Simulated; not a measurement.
# LaF5: a trial structure relaxed, part 2 of 3

Aim: relax a trial structure of LaF5 and see where it ends.

DFT PBE, scalar-relativistic, plane waves, PAW. The steps go on from the part before.

## Step 3: Coarse relaxation

input.yaml

```yaml
crystal:
  lattice:
    - [5.10787456, 0.0, 0.0]
    - [-2.55393728, 4.42354913, 0.0]
    - [0.0, 0.0, 4.07027323]
  atoms:
    - { symbol: La, position: [0.0, 0.0, 0.0] }
    - { symbol: F, position: [0.33333333, 0.66666667, 0.0] }
    - { symbol: F, position: [0.66666667, 0.33333333, 0.0] }
    - { symbol: F, position: [0.5, 0.0, 0.5] }
    - { symbol: F, position: [0.5, 0.5, 0.5] }
    - { symbol: F, position: [0.0, 0.5, 0.5] }
basis:
  ecutwfc: 420
kpoints:
  mp_grid: { grid: [6, 6, 4] }
hamiltonian:
  xc: pbe
scf:
  occupations: { method: gaussian, width: 0.1 }
  lower_state_search: "off"
output:
  forces: true
  stress: true
  eigenvalues: true
relax:
  adjacent_minimum: "off"
  f_tol: 0.04
  max_steps: 70
  cell: { stress_tol: 0.4 }
```

Command:

```console
$ dft run input.yaml --threads 1 --pin off --max-ram 2560MiB --backend cpu --events-out ev --progress --plain --runs-dir out
```

Log:

```text
Warning: RAYON_NUM_THREADS=1 ignored (pool sized by the plan → 1); use --threads N
Engine: dft, x86_64-unknown-linux-gnu
Pseudopotentials: kind: paw
Pseudopotential: La, paw, valence charge 11, recommended cutoff 420 eV (normal), La.paw
Pseudopotential: F, paw, valence charge 7, recommended cutoff 420 eV (normal), F.paw
Functional definition: PBE
  parameter kappa = 0.804
  parameter beta = 0.06672455060314922
  exchange = pbe_x(kappa = kappa, mu = beta*pi^2/3)
  correlation = pbe_c(beta = beta)
Crystal: 6 atoms, lattice volume = 91.968 Å³
Basis set: ecut = 420 eV, 1807 PW (Γ), exchange–correlation on 72×72×60 points (8 copies of the dense FFT grid, shifted against one another)
Bands: 29, of which v1, the nominal top of the filled ones, is band 23 counted from 1 (22 counted from 0)
Symmetry: 24 space group operations
Space group: P6/mmm (ITA 191), of the structure as read, at distance tolerance 4.5e-5 Å
k-points: 21 of 144
Non-local potential: La, projectors of the file, l = 0: 3, l = 1: 2, l = 2: 2, l = 3: 3
Non-local potential: F, projectors of the file, l = 0: 2, l = 1: 2, l = 2: 1
PAW form: soft (Blöchl's): semilocal exchange-correlation on the pseudo side does not see the compensation charge
PAW one-centre angular grid: La, 590 points (default); XC on 64 Gauss nodes
PAW one-centre angular grid: F, 110 points (default); XC on 64 Gauss nodes
Initial density: superposition of atomic densities (neutral atoms: chi_scale 0, normalization atom), corrected by the library's trained network
Initial wavefunctions: pseudopotential atomic-orbital guess
Functional: x = pbe(κ = 0.804, μ = 0.2195149727645171), c = pbe(β = 0.06672455060314922)
SCF iter   1: F=—  HF=-10288.336877 eV  |F-HF|=—  |Δ(HF+E_count)|=         —  Δρ=8.05e-3  dr2=1.62e-2  ethr=1.77e-3  ⟨swp⟩=4.3  Hψ=2414  notcnv=0
preconditioner: auto → Kerker (q_TF=auto, 2.431 Å⁻¹)  [metal: Δε(μ)=0.019 eV  Ē_g=9.242 eV  σ=0.100 eV  W_gap=0.11  n_scr=20 (ndim 8)  ℏωp=25.7 eV  f_vac=0.009  D(μ)=14.75/eV (n_scr^D=264)]
SCF iter   2: F=—  HF=-10288.336866 eV  |F-HF|=—  |Δ(HF+E_count)|=   1.18e-5  Δρ=2.83e-3  dr2=3.60e-3  ethr=3.53e-5  ⟨swp⟩=1.1  Hψ=779  notcnv=0
SCF iter   3: F=—  HF=-10288.337423 eV  |F-HF|=—  |Δ(HF+E_count)|=   5.57e-4  Δρ=1.22e-3  dr2=7.65e-4  ethr=7.83e-6  ⟨swp⟩=1.0  Hψ=610  notcnv=0
SCF iter   4: F=—  HF=-10288.337709 eV  |F-HF|=—  |Δ(HF+E_count)|=   2.86e-4  Δρ=3.50e-4  dr2=1.74e-4  ethr=1.66e-6  ⟨swp⟩=2.5  Hψ=1058  notcnv=0
SCF iter   5: F=—  HF=-10288.337720 eV  |F-HF|=—  |Δ(HF+E_count)|=   1.01e-5  Δρ=2.04e-4  dr2=4.24e-5  ethr=3.78e-7  ⟨swp⟩=2.7  Hψ=1071  notcnv=0
SCF iter   6: F=—  HF=-10288.337639 eV  |F-HF|=—  |Δ(HF+E_count)|=   8.09e-5  Δρ=5.37e-5  dr2=4.55e-6  ethr=9.22e-8  ⟨swp⟩=2.4  Hψ=1009  notcnv=0
SCF iter   7: F=—  HF=-10288.337640 eV  |F-HF|=—  |Δ(HF+E_count)|=   1.11e-6  Δρ=1.96e-5  dr2=4.58e-7  ethr=9.89e-9  ⟨swp⟩=2.0  Hψ=927  notcnv=0
SCF iter   8: F=-10288.337640 eV  HF=-10288.337640 eV  |F-HF|=2.99e-8  |Δ(HF+E_count)|=   1.51e-7  Δρ=6.21e-6  dr2=5.94e-8  ethr=2.17e-10  ⟨swp⟩=4.1  Hψ=2185  notcnv=0
SCF 1 converged in 8 iterations: F = -10288.337640 eV  dr2 = 5.94e-8
relax step   1: F+E_penalty+E_count = -10288.33763985 eV  Δ(F+E_penalty+E_count) = +0.000e0 eV  max|allowed force component| = 7.083e-18 eV/Å  Δτ_max = 0.0000 Å  P = -12.754 GPa  Ω = 91.968 Å³  (8 SCF iters, dr2 threshold 1.00e-7 eV, accepted)
Crystal: 6 atoms, lattice volume = 84.410 Å³
Basis set: ecut = 420 eV, 1651 PW (Γ), exchange–correlation on 72×72×60 points (8 copies of the dense FFT grid, shifted against one another)
Initial density: handed on by an earlier stage of this run
Initial wavefunctions: those handed on with the density
SCF iter   1: F=—  HF=-10289.833634 eV  |F-HF|=—  |Δ(HF+E_count)|=         —  Δρ=6.67e-2  dr2=2.57e0  ethr=3.10e-3  ⟨swp⟩=11.4  Hψ=3333  notcnv=0
preconditioner: auto → LDOS  [metal: Δε(μ)=0.016 eV  Ē_g=9.596 eV  σ=0.100 eV  W_gap=0.09  n_scr=20 (ndim 8)  ℏωp=26.8 eV  f_vac=0.015  D(μ)=7.58/eV (n_scr^D=94)  β→1.0]
SCF iter   2: F=—  HF=-10289.472622 eV  |F-HF|=—  |Δ(HF+E_count)|=   3.61e-1  Δρ=3.39e-2  dr2=1.72e-1  ethr=3.10e-3  ⟨swp⟩=2.0  Hψ=887  notcnv=0
SCF iter   3: F=—  HF=-10289.569648 eV  |F-HF|=—  |Δ(HF+E_count)|=   9.70e-2  Δρ=1.87e-2  dr2=2.46e-1  ethr=3.75e-4  ⟨swp⟩=3.1  Hψ=1190  notcnv=0
SCF iter   4: F=—  HF=-10289.568884 eV  |F-HF|=—  |Δ(HF+E_count)|=   7.63e-4  Δρ=6.17e-3  dr2=2.52e-2  ethr=3.75e-4  ⟨swp⟩=2.0  Hψ=731  notcnv=0
SCF iter   5: F=—  HF=-10289.569381 eV  |F-HF|=—  |Δ(HF+E_count)|=   4.96e-4  Δρ=1.40e-3  dr2=1.19e-3  ethr=5.47e-5  ⟨swp⟩=1.1  Hψ=739  notcnv=0
SCF iter   6: F=—  HF=-10289.569529 eV  |F-HF|=—  |Δ(HF+E_count)|=   1.49e-4  Δρ=4.90e-4  dr2=1.55e-4  ethr=2.60e-6  ⟨swp⟩=2.0  Hψ=710  notcnv=0
SCF iter   7: F=—  HF=-10289.569455 eV  |F-HF|=—  |Δ(HF+E_count)|=   7.40e-5  Δρ=2.13e-4  dr2=2.96e-5  ethr=3.37e-7  ⟨swp⟩=1.4  Hψ=620  notcnv=0
SCF iter   8: F=—  HF=-10289.569455 eV  |F-HF|=—  |Δ(HF+E_count)|=   3.03e-7  Δρ=4.87e-5  dr2=1.35e-6  ethr=6.42e-8  ⟨swp⟩=1.1  Hψ=612  notcnv=0
SCF iter   9: F=-10289.569455 eV  HF=-10289.569455 eV  |F-HF|=1.46e-9  |Δ(HF+E_count)|=   1.32e-7  Δρ=8.12e-6  dr2=2.71e-8  ethr=1.30e-9  ⟨swp⟩=4.1  Hψ=2081  notcnv=0
SCF 2 converged in 9 iterations: F = -10289.569455 eV  dr2 = 2.71e-8
relax step   2: F+E_penalty+E_count = -10289.56945524 eV  Δ(F+E_penalty+E_count) = -1.232e0 eV  max|allowed force component| = 1.156e-18 eV/Å  Δτ_max = 0.0000 Å  P = -10.082 GPa  Ω = 84.410 Å³  energy of the carried Pulay correction = +3.347e-2 eV  (9 SCF iters, dr2 threshold 6.00e-7 eV, accepted)
Crystal: 6 atoms, lattice volume = 78.038 Å³
Basis set: ecut = 420 eV, 1533 PW (Γ), exchange–correlation on 72×72×60 points (8 copies of the dense FFT grid, shifted against one another)
SCF iter   1: F=—  HF=-10291.021248 eV  |F-HF|=—  |Δ(HF+E_count)|=         —  Δρ=6.04e-2  dr2=2.06e0  ethr=3.10e-3  ⟨swp⟩=10.3  Hψ=3391  notcnv=0
preconditioner: auto → LDOS  [metal: Δε(μ)=0.107 eV  Ē_g=10.347 eV  σ=0.100 eV  W_gap=0.45  n_scr=20 (ndim 8)  ℏωp=27.9 eV  f_vac=0.015  D(μ)=4.91/eV (n_scr^D=58)  β→1.0]
SCF iter   2: F=—  HF=-10292.639199 eV  |F-HF|=—  |Δ(HF+E_count)|=    1.62e0  Δρ=1.78e-1  dr2=1.97e1  ethr=3.10e-3  ⟨swp⟩=3.0  Hψ=1388  notcnv=0  recentre
SCF iter   3: F=—  HF=-10290.738943 eV  |F-HF|=—  |Δ(HF+E_count)|=    1.90e0  Δρ=3.82e-2  dr2=9.05e-1  ethr=3.10e-3  ⟨swp⟩=2.4  Hψ=1348  notcnv=0
SCF iter   4: F=—  HF=-10290.684869 eV  |F-HF|=—  |Δ(HF+E_count)|=   5.41e-2  Δρ=3.20e-2  dr2=5.27e-1  ethr=1.97e-3  ⟨swp⟩=1.3  Hψ=794  notcnv=0
SCF iter   5: F=—  HF=-10290.651771 eV  |F-HF|=—  |Δ(HF+E_count)|=   3.31e-2  Δρ=2.46e-3  dr2=2.96e-3  ethr=1.15e-3  ⟨swp⟩=1.2  Hψ=613  notcnv=0
SCF iter   6: F=—  HF=-10290.651444 eV  |F-HF|=—  |Δ(HF+E_count)|=   3.27e-4  Δρ=2.97e-3  dr2=5.58e-3  ethr=6.44e-6  ⟨swp⟩=2.0  Hψ=1187  notcnv=0
SCF iter   7: F=—  HF=-10290.651562 eV  |F-HF|=—  |Δ(HF+E_count)|=   1.18e-4  Δρ=3.42e-3  dr2=6.97e-3  ethr=6.44e-6  ⟨swp⟩=1.0  Hψ=617  notcnv=0
SCF iter   8: F=—  HF=-10290.651001 eV  |F-HF|=—  |Δ(HF+E_count)|=   5.61e-4  Δρ=1.27e-3  dr2=1.04e-3  ethr=6.44e-6  ⟨swp⟩=1.0  Hψ=609  notcnv=0
SCF iter   9: F=—  HF=-10290.650908 eV  |F-HF|=—  |Δ(HF+E_count)|=   9.26e-5  Δρ=3.94e-4  dr2=9.25e-5  ethr=2.25e-6  ⟨swp⟩=1.0  Hψ=610  notcnv=0
SCF iter  10: F=—  HF=-10290.650795 eV  |F-HF|=—  |Δ(HF+E_count)|=   1.14e-4  Δρ=7.53e-5  dr2=3.77e-6  ethr=2.01e-7  ⟨swp⟩=1.1  Hψ=637  notcnv=0
SCF iter  11: F=-10290.650794 eV  HF=-10290.650794 eV  |F-HF|=2.11e-8  |Δ(HF+E_count)|=   3.85e-7  Δρ=7.76e-6  dr2=2.72e-8  ethr=1.30e-9  ⟨swp⟩=3.8  Hψ=2395  notcnv=0
SCF 3 converged in 11 iterations: F = -10290.650794 eV  dr2 = 2.72e-8
relax step   3: F+E_penalty+E_count = -10290.65079427 eV  Δ(F+E_penalty+E_count) = -1.081e0 eV  max|allowed force component| = 8.674e-18 eV/Å  Δτ_max = 0.0000 Å  P = -6.066 GPa  Ω = 78.038 Å³  energy of the carried Pulay correction = +6.396e-2 eV  (11 SCF iters, dr2 threshold 6.00e-7 eV, accepted)
[... from here on, the SCF cycles and remarks between the steps are left out ...]
relax step   4: F+E_penalty+E_count = -10291.44719038 eV  Δ(F+E_penalty+E_count) = -7.964e-1 eV  max|allowed force component| = 3.123e-17 eV/Å  Δτ_max = 0.0000 Å  P = +0.178 GPa  Ω = 73.091 Å³  energy of the carried Pulay correction = +8.918e-2 eV  (11 SCF iters, dr2 threshold 6.00e-7 eV, accepted)
relax step   5: F+E_penalty+E_count = -10291.71003658 eV  Δ(F+E_penalty+E_count) = -2.628e-1 eV  max|allowed force component| = 1.110e-16 eV/Å  Δτ_max = 0.0000 Å  P = +0.991 GPa  Ω = 73.222 Å³  energy of the carried Pulay correction = +8.829e-2 eV  (6 SCF iters, dr2 threshold 6.00e-7 eV, accepted)
relax step   6: F+E_penalty+E_count = -10291.72104390 eV  Δ(F+E_penalty+E_count) = -1.101e-2 eV  max|allowed force component| = 4.626e-17 eV/Å  Δτ_max = 0.0000 Å  P = -0.492 GPa  Ω = 74.649 Å³  energy of the carried Pulay correction = +8.067e-2 eV  (6 SCF iters, dr2 threshold 6.00e-7 eV, accepted)
relax step   7: F+E_penalty+E_count = -10291.73316171 eV  Δ(F+E_penalty+E_count) = -1.212e-2 eV  max|allowed force component| = 3.701e-17 eV/Å  Δτ_max = 0.0000 Å  P = -0.200 GPa  Ω = 74.304 Å³  energy of the carried Pulay correction = +8.251e-2 eV  (5 SCF iters, dr2 threshold 6.00e-7 eV, accepted)
relax step   8: F+E_penalty+E_count = -10291.91806155 eV  Δ(F+E_penalty+E_count) = -1.849e-1 eV  max|allowed force component| = 2.776e-17 eV/Å  Δτ_max = 0.0000 Å  P = +2.445 GPa  Ω = 74.304 Å³  stress off target by 8.00e0 GPa  SCF on the basis re-selected at this cell (its energy is not comparable with the rows above)  (7 SCF iters)
relax step   9: F+E_penalty+E_count = -10291.98312933 eV  Δ(F+E_penalty+E_count) = -6.507e-2 eV  max|allowed force component| = 4.086e-17 eV/Å  Δτ_max = 0.0000 Å  P = +0.536 GPa  Ω = 76.635 Å³  energy of the carried Pulay correction = -1.319e-2 eV  (6 SCF iters, dr2 threshold 6.00e-7 eV, accepted)
relax step  10: F+E_penalty+E_count = -10291.99648602 eV  Δ(F+E_penalty+E_count) = -1.336e-2 eV  max|allowed force component| = 6.476e-17 eV/Å  Δτ_max = 0.0000 Å  P = +0.650 GPa  Ω = 77.625 Å³  energy of the carried Pulay correction = -1.946e-2 eV  (6 SCF iters, dr2 threshold 6.00e-7 eV, accepted)
relax step  11: F+E_penalty+E_count = -10291.99546319 eV  Δ(F+E_penalty+E_count) = +1.023e-3 eV  max|allowed force component| = 4.626e-17 eV/Å  Δτ_max = 0.0000 Å  P = -0.094 GPa  Ω = 78.065 Å³  energy of the carried Pulay correction = -2.154e-2 eV  (5 SCF iters, dr2 threshold 6.00e-7 eV, accepted)
relax step  12: F+E_penalty+E_count = -10292.03638057 eV  Δ(F+E_penalty+E_count) = -4.092e-2 eV  max|allowed force component| = 2.776e-17 eV/Å  Δτ_max = 0.0000 Å  P = +0.796 GPa  Ω = 78.065 Å³  stress off target by 1.70e0 GPa  SCF on the basis re-selected at this cell (its energy is not comparable with the rows above)  (7 SCF iters)
relax step  13: F+E_penalty+E_count = -10292.03739677 eV  Δ(F+E_penalty+E_count) = -1.016e-3 eV  max|allowed force component| = 3.701e-17 eV/Å  Δτ_max = 0.0000 Å  P = +0.326 GPa  Ω = 78.839 Å³  energy of the carried Pulay correction = -4.178e-3 eV  (5 SCF iters, dr2 threshold 6.00e-7 eV, accepted)
relax step  14: F+E_penalty+E_count = -10292.03526360 eV  Δ(F+E_penalty+E_count) = +2.133e-3 eV  max|allowed force component| = 5.551e-17 eV/Å  Δτ_max = 0.0000 Å  P = +0.009 GPa  Ω = 79.415 Å³  energy of the carried Pulay correction = -7.527e-3 eV  (5 SCF iters, dr2 threshold 6.00e-7 eV, accepted)
iter 1 solved again at ethr=1.95e-8 eV; its pass at ethr=3.10e-3 eV (dr2=8.98e-6 eV) is discarded
SCF iter   1: F=—  HF=-10292.043499 eV  |F-HF|=—  |Δ(HF+E_count)|=         —  Δρ=2.79e-4  dr2=9.15e-6  ethr=1.95e-8  ⟨swp⟩=3.2  Hψ=4172  notcnv=0
preconditioner: auto → LDOS  [metal: Δε(μ)=0.059 eV  Ē_g=11.706 eV  σ=0.100 eV  W_gap=0.30  n_scr=22 (ndim 8)  ℏωp=27.6 eV  f_vac=0.036  D(μ)=4.90/eV (n_scr^D=52)  β→1.0]
SCF iter   2: F=—  HF=-10292.043344 eV  |F-HF|=—  |Δ(HF+E_count)|=   1.54e-4  Δρ=1.87e-4  dr2=1.66e-5  ethr=1.95e-8  ⟨swp⟩=2.0  Hψ=1074  notcnv=0
SCF iter   3: F=—  HF=-10292.043340 eV  |F-HF|=—  |Δ(HF+E_count)|=   4.57e-6  Δρ=1.22e-4  dr2=8.58e-6  ethr=1.95e-8  ⟨swp⟩=2.0  Hψ=1039  notcnv=0
SCF iter   4: F=—  HF=-10292.043337 eV  |F-HF|=—  |Δ(HF+E_count)|=   2.36e-6  Δρ=3.60e-5  dr2=6.88e-7  ethr=1.86e-8  ⟨swp⟩=2.0  Hψ=864  notcnv=0
SCF iter   5: F=—  HF=-10292.043338 eV  |F-HF|=—  |Δ(HF+E_count)|=   2.62e-7  Δρ=6.98e-6  dr2=2.61e-8  ethr=1.50e-9  ⟨swp⟩=2.0  Hψ=924  notcnv=0
SCF iter   6: F=-10292.043338 eV  HF=-10292.043338 eV  |F-HF|=2.26e-10  |Δ(HF+E_count)|=   5.75e-9  Δρ=8.09e-7  dr2=3.06e-10  ethr=8.35e-12  ⟨swp⟩=3.0  Hψ=2556  notcnv=0
SCF 15 converged in 6 iterations: F = -10292.043338 eV  dr2 = 3.06e-10
relax step  15: F+E_penalty+E_count = -10292.04333766 eV  Δ(F+E_penalty+E_count) = -8.074e-3 eV  max|allowed force component| = 6.476e-17 eV/Å  Δτ_max = 0.0000 Å  P = +0.076 GPa  Ω = 79.415 Å³  stress off target by 2.16e-1 GPa  SCF on the basis re-selected at this cell (its energy is not comparable with the rows above)  (6 SCF iters)
basis re-selected at this cell: Δ(F+E_penalty+E_count) = -8.074e-3 eV, ΔP = +0.067 GPa vs the last step (what re-selecting the basis moved, of the pressure what is left beyond the Pulay correction that the steps carried, after the strain that the cell walked since its last selection, with what the two solves' SCF thresholds leave and, on support functions, any second-order correction that the steps lacked; it is no measure of the basis error at this ecutwfc). This SCF's stress stands 2.16e-1 GPa from its target on what of the cell is left free (relax.cell.stress_tol is 4.00e-1 GPa) and its largest allowed force component is 6.48e-17 eV/Å (relax.f_tol is 4.00e-2 eV/Å): within both
SCF converged after 6 iterations
Free energy (F): -10292.043338 eV
Harris-Foulkes:  -10292.043338 eV  (|F-HF|=2.26e-10)
Internal energy: -10292.018845 eV  (E = F + TS)
E sigma→0 (E₀):  -10292.031091 eV
Entropy (-TS):   -0.024493 eV (-4.082 meV/atom)
Fermi energy:    5.018274 eV
--- Per-component energies (eV) ---
  E_band       = -195.649810
  E_kinetic    = 1210.541359
  E_local      = -3074.389214  (includes V_loc(G=0)·N_el)
  E_nonlocal   = 463.657325
  E_hartree    = 1124.075976
  E_xc         = -534.394548
  E_vxc        = -653.553267  (∫ρ·V_xc dr)
  E_paw        = -6415.657507  (= ΣΔE_a)
  E_vpaw       = -390.067226  (= ΣTr[D̂ρ^β])
  E_aug_tail   = 0.009851  (compensation charges beyond the density's cutoff)
  E_ewald      = -3065.862087
  E_smearing   = -0.024493  (= −TS)
  E_closure    = 0.000000  (closes the sum)
  Σ components = -10292.043338   (vs F -10292.043338, Δ=0.00e0)
--- Forces (eV/Å), atoms counted from 1 ---
  atom   1  La     0.00000000     0.00000000     0.00000000
  atom   2  F     -0.00000000     0.00000000     0.00000000
  atom   3  F     -0.00000000    -0.00000000     0.00000000
  atom   4  F     -0.00000000     0.00000000     0.00000000
  atom   5  F      0.00000000     0.00000000     0.00000000
  atom   6  F      0.00000000     0.00000000     0.00000000
  max |Σ_I F_I| component: 1.85e-17 eV/Å
--- Stress (GPa, compression-positive) ---
        0.005766      -0.000000       0.000000
        0.000000       0.005766       0.000000
        0.000000       0.000000       0.215642
  P = ⅓ Tr σ = 0.0757 GPa (0.757 kbar)
--- Band table (eV; the first three rows and the last of 21) ---
  k-point 0: bands = ["-25.7142", "-17.2735", "-16.3491", "-15.6733", "-15.1574", "-15.1574", "-9.3310", "-9.1448", "-9.1448", "-0.4791", "0.4011", "0.4011", "0.9158", "1.3237", "1.3237", "3.2548", "3.4410", "3.4981", "3.4981", "3.7909", "3.7909", "4.9601", "5.4552", "5.4552", "9.0527", "9.0527", "9.1315", "9.1570", "9.1570"]
  k-point 1: bands = ["-25.7131", "-17.2616", "-16.3743", "-15.6729", "-15.1571", "-15.1571", "-9.3130", "-9.1424", "-9.1424", "-0.5132", "0.3566", "0.3566", "1.1634", "1.2941", "1.2941", "2.9914", "3.3154", "3.5756", "3.5756", "3.7908", "3.7908", "4.9604", "5.4518", "5.4518", "9.0327", "9.0327", "9.0982", "9.1410", "9.1410"]
  k-point 2: bands = ["-25.7121", "-17.2490", "-16.4000", "-15.6725", "-15.1567", "-15.1567", "-9.2952", "-9.1400", "-9.1400", "-0.5459", "0.3141", "0.3141", "1.2650", "1.2650", "1.6213", "2.3487", "3.3761", "3.6521", "3.6521", "3.7910", "3.7910", "4.9603", "5.4489", "5.4489", "9.0122", "9.0122", "9.0805", "9.1270", "9.1270"]
  k-point 20: bands = ["-25.6016", "-16.4095", "-16.4095", "-16.2955", "-16.2955", "-15.2080", "-9.2644", "-8.7776", "-8.7776", "0.6493", "1.5737", "1.5737", "1.7621", "2.4255", "2.4255", "2.6464", "2.6464", "2.8713", "2.8713", "3.2117", "3.5517", "3.7864", "3.7864", "4.6758", "8.9880", "9.1386", "9.1386", "9.1449", "9.1449"]
--- Relaxed structure (12 steps of the walk, 12 accepted, 3 SCFs on fresh bases) ---
  F+E_penalty+E_count = -10292.04333766 eV   max|allowed force component| = 6.476e-17 eV/Å   (the final SCF, on the basis selected at the relaxed cell)
  cell:  # Å, volume = 79.4153 Å³
    - [4.251170862082359, 1.1623436737903066e-33, 0.0]
    - [-2.1255854310411797, 3.6816219623915156, 0.0]
    - [0.0, 0.0, 5.074067806335743]
  atoms:
    - { symbol: La, position: [-8.8037557727463e-35, -1.5599268503244186e-35, 0.0] }
    - { symbol: F, position: [0.3333333333333333, 0.6666666666666666, 0.0] }
    - { symbol: F, position: [0.6666666666666666, 0.3333333333333333, 0.0] }
    - { symbol: F, position: [0.5, -1.025054294316763e-34, 0.49999999999999994] }
    - { symbol: F, position: [0.5, 0.5, 0.49999999999999994] }
    - { symbol: F, position: [0.0, 0.5, 0.49999999999999994] }
```

It took 95 s on 1 thread of Intel Xeon at 2.50GHz (Skylake/Cascade Lake), shared host; peak memory 0.42 GiB.

The steps of the relaxation:

```csv
step,E - E(step 1) (eV/cell),largest force component (eV/Å),pressure (GPa),volume (Å³)
1,0.0000,0.0000,-12.75,91.97
2,-1.2318,0.0000,-10.08,84.41
3,-2.3132,0.0000,-6.07,78.04
4,-3.1096,0.0000,0.18,73.09
5,-3.3724,0.0000,0.99,73.22
6,-3.3834,0.0000,-0.49,74.65
7,-3.3955,0.0000,-0.20,74.30
8,-3.5804,0.0000,2.45,74.30
9,-3.6455,0.0000,0.54,76.63
10,-3.6588,0.0000,0.65,77.63
11,-3.6578,0.0000,-0.09,78.06
12,-3.6987,0.0000,0.80,78.06
13,-3.6998,0.0000,0.33,78.84
14,-3.6976,0.0000,0.01,79.42
15,-3.7057,0.0000,0.08,79.42
```

Step 1 is the start. Steps 8, 12, 15 each repeat the geometry before them on a plane-wave basis chosen anew, so the energy can jump there without any move. The walk judges its steps with a correction for the finite basis (Pulay term) that this column leaves out, so accepted steps can climb here and lower ones be refused.

|  | before | after | change |
| --- | --- | --- | --- |
| a (Å) | 5.108 | 4.251 | -16.8 % |
| b (Å) | 5.108 | 4.251 | -16.8 % |
| c (Å) | 4.070 | 5.074 | +24.7 % |
| volume (Å³/atom) | 15.33 | 13.24 | -13.6 % |
| shortest distance (Å) | 2.513 | 2.126 | -15.4 % |
| space group (0.01 Å) | P6/mmm | P6/mmm | same |

The run keeps the 24 symmetry operations of the start, so it could not have lowered the symmetry.

(Part 2 of 3 ends here.)
